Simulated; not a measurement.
**F3HSeTi: a spread of methods and bases**

How do the results and run time of F3HSeTi respond when the settings are drawn wide?

Program: an electronic-structure code, Gaussian basis. Level of theory: the settings change from run to run. These are calculated values, not measurements.

**1. The relaxed structure**

The geometry comes from an earlier relaxation with PBE0-D4 in a triple-zeta def2 set; it is a stationary point.

SMILES `[F][Ti]([F])([F])[SeH]`, 6 atoms, charge 0, spin multiplicity 1.

Atoms are counted from 1 here; the program's logs count them from 0.

Bond lengths: F1–Ti2 1.744 Å, Ti2–F3 1.737 Å, Ti2–F4 1.744 Å, Ti2–Se5 2.410 Å, Se5–H6 1.474 Å. Angles: F1–Ti2–F3 112.3°, F1–Ti2–F4 108.0°, F1–Ti2–Se5 109.6°, F3–Ti2–F4 112.2°, F3–Ti2–Se5 105.0°, F4–Ti2–Se5 109.6°, Ti2–Se5–H6 88.5°.

**2. revPBE0/cc-pVTZ**

This run has atoms shaken by 0.08 Å, D4 dispersion.

File in.yaml:

```yaml
crystal:
  periodic: [false, false, false]
  atoms:
    - {symbol: F, position_ang: [-0.912845, -1.042921, 1.339977]}
    - {symbol: Ti, position_ang: [0.262409, -0.617329, 0.116162]}
    - {symbol: F, position_ang: [2.051282, -0.683642, 0.661360]}
    - {symbol: F, position_ang: [-0.057189, -1.390301, -1.405329]}
    - {symbol: Se, position_ang: [0.032175, 1.847026, -0.045696]}
    - {symbol: H, position_ang: [-1.336707, 1.627427, -0.482909]}
basis:
  gaussian: {orbitals: cc-pVTZ}
hamiltonian: {xc: {name: revPBE0}, dispersion: d4}
```

Started as:

```
> dft run in.yaml --threads 4 --pin off --events-out ev --progress --plain --max-ram 10444MiB
```

The program printed:

```text
Functional definition: revPBE0
  name "revPBE0"
  cite "Zhang & Yang, Phys. Rev. Lett. 80, 890 (1998) doi:10.1103/PhysRevLett.80.890"
  cite "Adamo & Barone, J. Chem. Phys. 110, 6158 (1999) doi:10.1063/1.478522"
  cite "Perdew, Burke & Ernzerhof, Phys. Rev. Lett. 77, 3865 (1996) doi:10.1103/PhysRevLett.77.3865"
  parameter a = 0.25
  parameter kappa = 1.245
  parameter beta = 0.06672455060314922
  exchange = (1 - a)*pbe_x(kappa = kappa, mu = beta*pi^2/3) + a*exact_x
  correlation = pbe_c(beta = beta)
1506 factors; their error is unknown
mean field evaluation 1: about -96624.8412 eV, gradient 6.6e1 eV
mean field evaluation 2: about -96436.3682 eV, gradient 4.1e2 eV
mean field evaluation 4: about -96629.9605 eV, gradient 2.7e1 eV
mean field evaluation 8: about -96631.3873 eV, gradient 1.5e-1 eV
mean field evaluation 16: about -96631.8869 eV, gradient 6.5e-4 eV
mean field -96631.88691800 eV, -3551.1563447911 hartree, gradient 3.2e-5 eV, S^2 0.000000; 0 other end points of the search recorded, 0 dependent functions left out
reference -96631.88698259 eV, -3551.1563471646 hartree; 42, 42 occupied and 173, 173 virtual orbitals, 1506 factors
Total energy: -96632.20918063 eV, -3551.1681877243 hartree
```

It took 3.9 s on 4 threads of Arm Neoverse V1, shared host; peak memory 0.59 GiB.

**3. RPA/6-31G**

Options: density fitting with def2-universal-jkfit, a grid of angular degree 11, correlated electrons set to all.

File in.yaml:

```yaml
crystal:
  periodic: [false, false, false]
  atoms:
    - {symbol: F, position_ang: [-0.803074, -1.009895, 1.378723]}
    - {symbol: Ti, position_ang: [0.294152, -0.498898, 0.123768]}
    - {symbol: F, position_ang: [1.957301, -0.733086, 0.566997]}
    - {symbol: F, position_ang: [-0.124025, -1.351170, -1.338792]}
    - {symbol: Se, position_ang: [0.070433, 1.874337, -0.230906]}
    - {symbol: H, position_ang: [-1.352587, 1.654712, -0.545989]}
basis:
  gaussian: {orbitals: 6-31G, fitting: {mean_field: def2-universal-jkfit}, final_grid: {core_spheres: 5, valence_spheres: 4, degree: 11}}
hamiltonian: {xc: {name: r2SCAN}}
correlation: {method: rpa, electrons: all}
```

The command is unchanged.

The program printed, shortened:

```text
Functional definition: r2SCAN
  name "r2SCAN"
  cite "Furness, Kaplan, Ning, Perdew & Sun, J. Phys. Chem. Lett. 11, 8208 (2020) doi:10.1021/acs.jpclett.0c02405"
  cite "Furness, Kaplan, Ning, Perdew & Sun, J. Phys. Chem. Lett. 11, 9248 (2020) doi:10.1021/acs.jpclett.0c03077"
  parent r2scan
[...]
779 factors; integrals over basis functions are off by at most 6.3e-2 eV
[...]
mean field -96621.56115014 eV, -3550.7768798212 hartree, gradient 9.9e-6 eV, S^2 0.000000; 0 other end points of the search recorded, 0 dependent functions left out
reference -96513.07968416 eV, -3546.7902594779 hartree; 42, 42 occupied and 45, 45 virtual orbitals, 779 factors
Total energy: -96547.56094865 eV, -3548.0574225758 hartree
```

Wall time 2.1 s (4 threads of Arm Neoverse V1, shared host).

**4. rPW86-PBE/aug-cc-pVDZ**

Set apart from the defaults: high accuracy, the search for lower states set to light.

Edit in.yaml of step 3 so:

```diff
@@ -10,4 +10,5 @@
 basis:
-  gaussian: {orbitals: 6-31G, fitting: {mean_field: def2-universal-jkfit}, final_grid: {core_spheres: 5, valence_spheres: 4, degree: 11}}
-hamiltonian: {xc: {name: r2SCAN}}
-correlation: {method: rpa, electrons: all}
+  gaussian: {orbitals: aug-cc-pVDZ}
+hamiltonian: {xc: {name: rPW86-PBE}}
+accuracy: high
+scf: {lower_state_search: light}
```

The command is unchanged.

The program printed:

```text
Functional definition: rPW86-PBE
  name "rPW86-PBE"
  cite "Murray, Lee & Langreth, J. Chem. Theory Comput. 5, 2754 (2009) doi:10.1021/ct900365q"
  cite "Perdew, Burke & Ernzerhof, Phys. Rev. Lett. 77, 3865 (1996) doi:10.1103/PhysRevLett.77.3865"
  parent pbe
  exchange = rpw86_x
  correlation = pbe_c
3495 factors; integrals over basis functions are off by at most 4.6e-9 eV
mean field evaluation 1: about -96684.3394 eV, gradient 6.1e1 eV
mean field evaluation 2: about -96649.0924 eV, gradient 1.6e2 eV
mean field evaluation 4: about -96687.8637 eV, gradient 3.7e1 eV
mean field evaluation 8: about -96690.8378 eV, gradient 8.2e-1 eV
mean field evaluation 16: about -96690.8377 eV, gradient 3.4e-3 eV
mean field -96690.83770196 eV, -3553.3227461431 hartree, gradient 5.4e-8 eV, S^2 0.000000; 0 other end points of the search recorded, 0 dependent functions left out
reference -96690.83773186 eV, -3553.3227472423 hartree; 42, 42 occupied and 131, 131 virtual orbitals, 3495 factors
Total energy: -96690.83773186 eV, -3553.3227472423 hartree
```

Run time: 25 s. Hardware: 4 threads of Arm Neoverse V1, shared host; peak memory 1.1 GiB.

**5. LC-wPBE/6-31G***

This run has charge -1, multiplicity 2, restricted open-shell orbitals, the search for lower states set to off.

Edit in.yaml of step 4 so:

```diff
@@ -10,5 +10,7 @@
 basis:
-  gaussian: {orbitals: aug-cc-pVDZ}
-hamiltonian: {xc: {name: rPW86-PBE}}
-accuracy: high
-scf: {lower_state_search: light}
+  gaussian: {orbitals: "6-31G*"}
+total_charge: -1
+magnetization: {spin_polarized: false, initial_magnetization: 1}
+hamiltonian: {xc: {name: LC-wPBE}}
+scf: {lower_state_search: off}
+output: {forces: true}
```

The command is unchanged.

The program printed, shortened:

```text
Functional definition: LC-wPBE
  name "LC-wPBE"
  cite "Vydrov & Scuseria, J. Chem. Phys. 125, 234109 (2006) doi:10.1063/1.2409292"
  cite "Heyd & Scuseria, J. Chem. Phys. 120, 7274 (2004) doi:10.1063/1.1668634"
  cite "Ernzerhof & Perdew, J. Chem. Phys. 109, 3313 (1998) doi:10.1063/1.476928"
  cite "Perdew, Burke & Ernzerhof, Phys. Rev. Lett. 77, 3865 (1996) doi:10.1103/PhysRevLett.77.3865"
  parent pbe
[...]
1202 factors; their error is unknown
330 factors; integrals over basis functions are off by at most 1.3e-4 eV
[...]
mean field -96611.72028870 eV, -3550.4152348339 hartree, gradient 2.6e-6 eV, S^2 0.750000; 0 other end points of the search recorded, 0 dependent functions left out
[...]
reference -96611.72028871 eV, -3550.4152348342 hartree; 43, 42 occupied and 75, 76 virtual orbitals, 1202 factors
Total energy: -96611.72028871 eV, -3550.4152348342 hartree
Atom 0 at    -0.803074    -1.009895     1.378723 Å, force    -1.116199    -0.520668     1.877343 eV/Å
Atom 1 at     0.294152    -0.498898     0.123768 Å, force    -1.428868     0.615533    -0.473480 eV/Å
Atom 2 at     1.957301    -0.733086     0.566997 Å, force     3.047496    -0.620774     0.850041 eV/Å
Atom 3 at    -0.124025    -1.351170    -1.338792 Å, force    -0.154245    -0.991728    -1.978687 eV/Å
Atom 4 at     0.070433     1.874337    -0.230906 Å, force    -0.260242     1.213419    -0.216283 eV/Å
Atom 5 at    -1.352587     1.654712    -0.545989 Å, force    -0.087943     0.304218    -0.058934 eV/Å
Dipole moment:    -0.127971     0.032634    -0.034958 e Å
Checks for a lower state left out: stability, starts, cluster_reference, orbital_swaps, neighbouring_geometries, increment
```

Run time: 4.3 s. Hardware: 4 threads of Arm Neoverse V1, shared host; peak memory 0.25 GiB.

Largest force 3.224 eV/Å.

**6. SPW92/def2-TZVPP**

Edit in.yaml of step 5 so:

```diff
@@ -10,7 +10,4 @@
 basis:
-  gaussian: {orbitals: "6-31G*"}
-total_charge: -1
-magnetization: {spin_polarized: false, initial_magnetization: 1}
-hamiltonian: {xc: {name: LC-wPBE}}
-scf: {lower_state_search: off}
+  gaussian: {orbitals: def2-TZVPP}
+hamiltonian: {xc: {name: SPW92}}
 output: {forces: true}
```

The command is unchanged.

The program printed, shortened:

```text
Functional definition: SPW92
  name "SPW92"
  cite "Dirac, Proc. Camb. Phil. Soc. 26, 376 (1930) doi:10.1017/S0305004100016108"
  cite "Slater, Phys. Rev. 81, 385 (1951) doi:10.1103/PhysRev.81.385"
  cite "Perdew & Wang, Phys. Rev. B 45, 13244 (1992) doi:10.1103/PhysRevB.45.13244"
[...]
1346 factors; their error is unknown
[...]
mean field -96443.38134976 eV, -3544.2288929319 hartree, gradient 1.6e-5 eV, S^2 0.000000; 0 other end points of the search recorded, 0 dependent functions left out
[...]
reference -96443.38139954 eV, -3544.2288947612 hartree; 42, 42 occupied and 177, 177 virtual orbitals, 1346 factors
Total energy: -96443.38139954 eV, -3544.2288947612 hartree
Atom 0 at    -0.803074    -1.009895     1.378723 Å, force     0.081045     0.054678    -0.117985 eV/Å
Atom 1 at     0.294152    -0.498898     0.123768 Å, force     0.035731     0.053163    -0.000333 eV/Å
Atom 2 at     1.957301    -0.733086     0.566997 Å, force    -0.177741     0.048939    -0.050187 eV/Å
Atom 3 at    -0.124025    -1.351170    -1.338792 Å, force     0.020138     0.084436     0.127124 eV/Å
Atom 4 at     0.070433     1.874337    -0.230906 Å, force     0.221396    -0.185320     0.078149 eV/Å
Atom 5 at    -1.352587     1.654712    -0.545989 Å, force    -0.180569    -0.055897    -0.036767 eV/Å
Dipole moment:    -0.112333     0.151217    -0.045258 e Å
```

Run time: 2 s. Hardware: 4 threads of Arm Neoverse V1, shared host; peak memory 0.3 GiB.

Largest force 0.299 eV/Å, dipole 0.93 D.

**7. B97/def2-SVPD**

Edit in.yaml of step 6 so:

```diff
@@ -10,4 +10,4 @@
 basis:
-  gaussian: {orbitals: def2-TZVPP}
-hamiltonian: {xc: {name: SPW92}}
+  gaussian: {orbitals: def2-SVPD}
+hamiltonian: {xc: {name: B97}}
 output: {forces: true}
```

Same command.

The program printed, shortened:

```text
Functional definition: B97
  name "B97"
  cite "Becke, J. Chem. Phys. 107, 8554 (1997) doi:10.1063/1.475007"
[...]
      + integral(e_c_pw_opposite_spin*poly(b97_u_opposite, cos0, cos1, cos2))
1491 factors; integrals over basis functions are off by at most 9.6e-4 eV
[...]
mean field -96613.89538411 eV, -3550.4951681156 hartree, gradient 7.9e-6 eV, S^2 0.000000; 0 other end points of the search recorded, 0 dependent functions left out
[...]
reference -96613.89542458 eV, -3550.4951696028 hartree; 42, 42 occupied and 110, 110 virtual orbitals, 1491 factors
Total energy: -96613.89542458 eV, -3550.4951696028 hartree
Atom 0 at    -0.803074    -1.009895     1.378723 Å, force    -0.267623    -0.109489     0.304707 eV/Å
Atom 1 at     0.294152    -0.498898     0.123768 Å, force     0.003935     0.173874    -0.024037 eV/Å
Atom 2 at     1.957301    -0.733086     0.566997 Å, force     0.391293    -0.047959     0.103860 eV/Å
Atom 3 at    -0.124025    -1.351170    -1.338792 Å, force    -0.102033    -0.193121    -0.356891 eV/Å
Atom 4 at     0.070433     1.874337    -0.230906 Å, force     0.106327     0.189876     0.003004 eV/Å
Atom 5 at    -1.352587     1.654712    -0.545989 Å, force    -0.131899    -0.013181    -0.030643 eV/Å
Dipole moment:    -0.105122     0.170916    -0.046003 e Å
```

It took 8 s on 4 threads of Arm Neoverse V1, shared host; peak memory 0.53 GiB.

Largest force 0.420 eV/Å, dipole 0.99 D.

**8. r2SCAN/STO-3G**

Set apart from the defaults: charge -1, multiplicity 2, coordinates scaled by 0.92.

File in.yaml:

```yaml
crystal:
  periodic: [false, false, false]
  atoms:
    - {symbol: F, position_ang: [-0.738828, -0.929104, 1.268425]}
    - {symbol: Ti, position_ang: [0.270620, -0.458986, 0.113866]}
    - {symbol: F, position_ang: [1.800717, -0.674439, 0.521637]}
    - {symbol: F, position_ang: [-0.114103, -1.243076, -1.231689]}
    - {symbol: Se, position_ang: [0.064799, 1.724390, -0.212434]}
    - {symbol: H, position_ang: [-1.244380, 1.522335, -0.502310]}
basis:
  gaussian: {orbitals: STO-3G}
total_charge: -1
magnetization: {spin_polarized: true, initial_magnetization: 1}
hamiltonian: {xc: {name: r2SCAN}}
output: {forces: true}
```

The command is unchanged.

The program printed, shortened:

```text
Functional definition: r2SCAN
  name "r2SCAN"
  cite "Furness, Kaplan, Ning, Perdew & Sun, J. Phys. Chem. Lett. 11, 8208 (2020) doi:10.1021/acs.jpclett.0c02405"
  cite "Furness, Kaplan, Ning, Perdew & Sun, J. Phys. Chem. Lett. 11, 9248 (2020) doi:10.1021/acs.jpclett.0c03077"
  parent r2scan
[...]
664 factors; integrals over basis functions are off by at most 1.6e-4 eV
[...]
mean field -95552.35226474 eV, -3511.4841780187 hartree, gradient 1.5e-5 eV, S^2 0.754001; 4 other end points of the search recorded, 0 dependent functions left out
[...]
reference -95552.35227100 eV, -3511.4841782485 hartree; 43, 42 occupied and 9, 10 virtual orbitals, 664 factors
Total energy: -95552.35227100 eV, -3511.4841782485 hartree
Atom 0 at    -0.738828    -0.929104     1.268425 Å, force    -4.937732    -2.786124     6.036145 eV/Å
Atom 1 at     0.270620    -0.458986     0.113866 Å, force    -4.444952     3.811525    -1.606354 eV/Å
Atom 2 at     1.800717    -0.674439     0.521637 Å, force    11.646108    -1.142696     3.054158 eV/Å
Atom 3 at    -0.114103    -1.243076    -1.231689 Å, force    -1.740613    -4.376798    -6.788778 eV/Å
Atom 4 at     0.064799     1.724390    -0.212434 Å, force     4.605379     3.920240     0.612824 eV/Å
Atom 5 at    -1.244380     1.522335    -0.502310 Å, force    -5.128189     0.573853    -1.307997 eV/Å
Dipole moment:    -0.084165    -0.279140     0.015144 e Å
```

Wall time 4.1 s (4 threads of Arm Neoverse V1, shared host).

Largest force 12.094 eV/Å, ⟨S²⟩ 0.754.

**9. RPBE/def2-TZVP**

Options: charge -1, multiplicity 2, coordinates scaled by 1.12.

File in.yaml:

```yaml
crystal:
  periodic: [false, false, false]
  atoms:
    - {symbol: F, position_ang: [-0.899443, -1.131083, 1.544170]}
    - {symbol: Ti, position_ang: [0.329450, -0.558765, 0.138620]}
    - {symbol: F, position_ang: [2.192177, -0.821056, 0.635036]}
    - {symbol: F, position_ang: [-0.138908, -1.513310, -1.499447]}
    - {symbol: Se, position_ang: [0.078885, 2.099257, -0.258615]}
    - {symbol: H, position_ang: [-1.514897, 1.853277, -0.611507]}
basis:
  gaussian: {orbitals: def2-TZVP}
total_charge: -1
magnetization: {spin_polarized: true, initial_magnetization: 1}
hamiltonian: {xc: {name: RPBE}}
output: {forces: true}
```

Same command.

The program printed, shortened:

```text
Functional definition: RPBE
  name "RPBE"
  cite "Hammer, Hansen & Nørskov, Phys. Rev. B 59, 7413 (1999) doi:10.1103/PhysRevB.59.7413"
  cite "Perdew, Burke & Ernzerhof, Phys. Rev. Lett. 77, 3865 (1996) doi:10.1103/PhysRevLett.77.3865"
[...]
1312 factors; their error is unknown
[...]
mean field -96637.83569856 eV, -3551.3749584444 hartree, gradient 3.2e-8 eV, S^2 0.755535; 10 other end points of the search recorded, 0 dependent functions left out
[...]
reference -96637.83575353 eV, -3551.3749604645 hartree; 43, 42 occupied and 149, 150 virtual orbitals, 1312 factors
Total energy: -96637.83575353 eV, -3551.3749604645 hartree
Atom 0 at    -0.899443    -1.131083     1.544170 Å, force     1.148530     0.585814    -0.918577 eV/Å
Atom 1 at     0.329450    -0.558765     0.138620 Å, force    -0.709540    -0.681068    -0.142296 eV/Å
Atom 2 at     2.192177    -0.821056     0.635036 Å, force    -1.024037     0.060514    -0.239505 eV/Å
Atom 3 at    -0.138908    -1.513310    -1.499447 Å, force     0.610513     0.872285     1.202080 eV/Å
Atom 4 at     0.078885     2.099257    -0.258615 Å, force    -1.983856    -1.286188    -0.322176 eV/Å
Atom 5 at    -1.514897     1.853277    -0.611507 Å, force     1.958390     0.448644     0.420474 eV/Å
Dipole moment:    -0.080446     0.402501    -0.070899 e Å
```

Run time: 26 s. Hardware: 4 threads of Arm Neoverse V1, shared host; peak memory 0.55 GiB.

Largest force 2.386 eV/Å, ⟨S²⟩ 0.756.

**10. wPBEh/aug-cc-pVDZ**

File in.yaml:

```yaml
crystal:
  periodic: [false, false, false]
  atoms:
    - {symbol: F, position_ang: [-0.803074, -1.009895, 1.378723]}
    - {symbol: Ti, position_ang: [0.294152, -0.498898, 0.123768]}
    - {symbol: F, position_ang: [1.957301, -0.733086, 0.566997]}
    - {symbol: F, position_ang: [-0.124025, -1.351170, -1.338792]}
    - {symbol: Se, position_ang: [0.070433, 1.874337, -0.230906]}
    - {symbol: H, position_ang: [-1.352587, 1.654712, -0.545989]}
basis:
  gaussian: {orbitals: aug-cc-pVDZ}
hamiltonian: {xc: {name: wPBEh}}
output: {forces: true}
```

Same command.

The program printed, shortened:

```text
Functional definition: wPBEh
  name "wPBEh"
  cite "Heyd, Scuseria & Ernzerhof, J. Chem. Phys. 118, 8207 (2003) doi:10.1063/1.1564060"
  cite "Krukau, Vydrov, Izmaylov & Scuseria, J. Chem. Phys. 125, 224106 (2006) doi:10.1063/1.2404663"
  cite "Heyd & Scuseria, J. Chem. Phys. 120, 7274 (2004) doi:10.1063/1.1668634"
  cite "Ernzerhof & Perdew, J. Chem. Phys. 109, 3313 (1998) doi:10.1063/1.476928"
  cite "Perdew, Burke & Ernzerhof, Phys. Rev. Lett. 77, 3865 (1996) doi:10.1103/PhysRevLett.77.3865"
  parent pbe
[...]
1731 factors; integrals over basis functions are off by at most 1.0e-3 eV
170 factors; integrals over basis functions are off by at most 4.2e-6 eV
[...]
mean field -96619.80209655 eV, -3550.7122357940 hartree, gradient 7.9e-6 eV, S^2 0.000000; 0 other end points of the search recorded, 0 dependent functions left out
[...]
reference -96619.80219264 eV, -3550.7122393252 hartree; 42, 42 occupied and 131, 131 virtual orbitals, 1731 factors
Total energy: -96619.80219264 eV, -3550.7122393252 hartree
Atom 0 at    -0.803074    -1.009895     1.378723 Å, force    -0.190449    -0.081068     0.208056 eV/Å
Atom 1 at     0.294152    -0.498898     0.123768 Å, force    -0.007502     0.258118    -0.037605 eV/Å
Atom 2 at     1.957301    -0.733086     0.566997 Å, force     0.273539    -0.034432     0.072649 eV/Å
Atom 3 at    -0.124025    -1.351170    -1.338792 Å, force    -0.076651    -0.138919    -0.244976 eV/Å
Atom 4 at     0.070433     1.874337    -0.230906 Å, force     0.136333     0.024561     0.031406 eV/Å
Atom 5 at    -1.352587     1.654712    -0.545989 Å, force    -0.135269    -0.028260    -0.029529 eV/Å
Dipole moment:    -0.105184     0.148240    -0.043134 e Å
```

Wall time 8 s (4 threads of Arm Neoverse V1, shared host); peak memory 0.67 GiB.

Largest force 0.293 eV/Å, dipole 0.90 D.

**11. All runs side by side**

```csv
level,charge,multiplicity,geometry,functions,energy (eV),time
revPBE0/cc-pVTZ,0,1,shaken,215,-96632.209,3.9 s
RPA/6-31G,0,1,relaxed,87,-96547.561,2.1 s
rPW86-PBE/aug-cc-pVDZ,0,1,relaxed,173,-96690.838,25 s
LC-wPBE/6-31G*,-1,2,relaxed,118,-96611.720,4.3 s
SPW92/def2-TZVPP,0,1,relaxed,219,-96443.381,2 s
B97/def2-SVPD,0,1,relaxed,152,-96613.895,8 s
r2SCAN/STO-3G,-1,2,scaled,52,-95552.352,4.1 s
RPBE/def2-TZVP,-1,2,scaled,192,-96637.836,26 s
wPBEh/aug-cc-pVDZ,0,1,relaxed,173,-96619.802,8 s
```

**12. What came out**

| quantity | value |
| --- | --- |
| runs | 9 |
| quickest | SPW92/def2-TZVPP, 2 s |
| slowest | RPBE/def2-TZVP, 26 s |
| spread of total energies, same state and geometry | 247.5 eV |
| dipole, same state and geometry | 0.90 to 0.99 D |

What this shows: RPBE/def2-TZVP took 13 times as long as SPW92/def2-TZVPP. The jobs differ in tasks and options as well as level. At the PBE0-D4/def2-TZVP geometry and in the same state, the sound runs without point charges leave forces up to 0.42 eV/Å (B97/def2-SVPD). At that geometry and state the dipole changes by 10 % between the lowest and highest value.
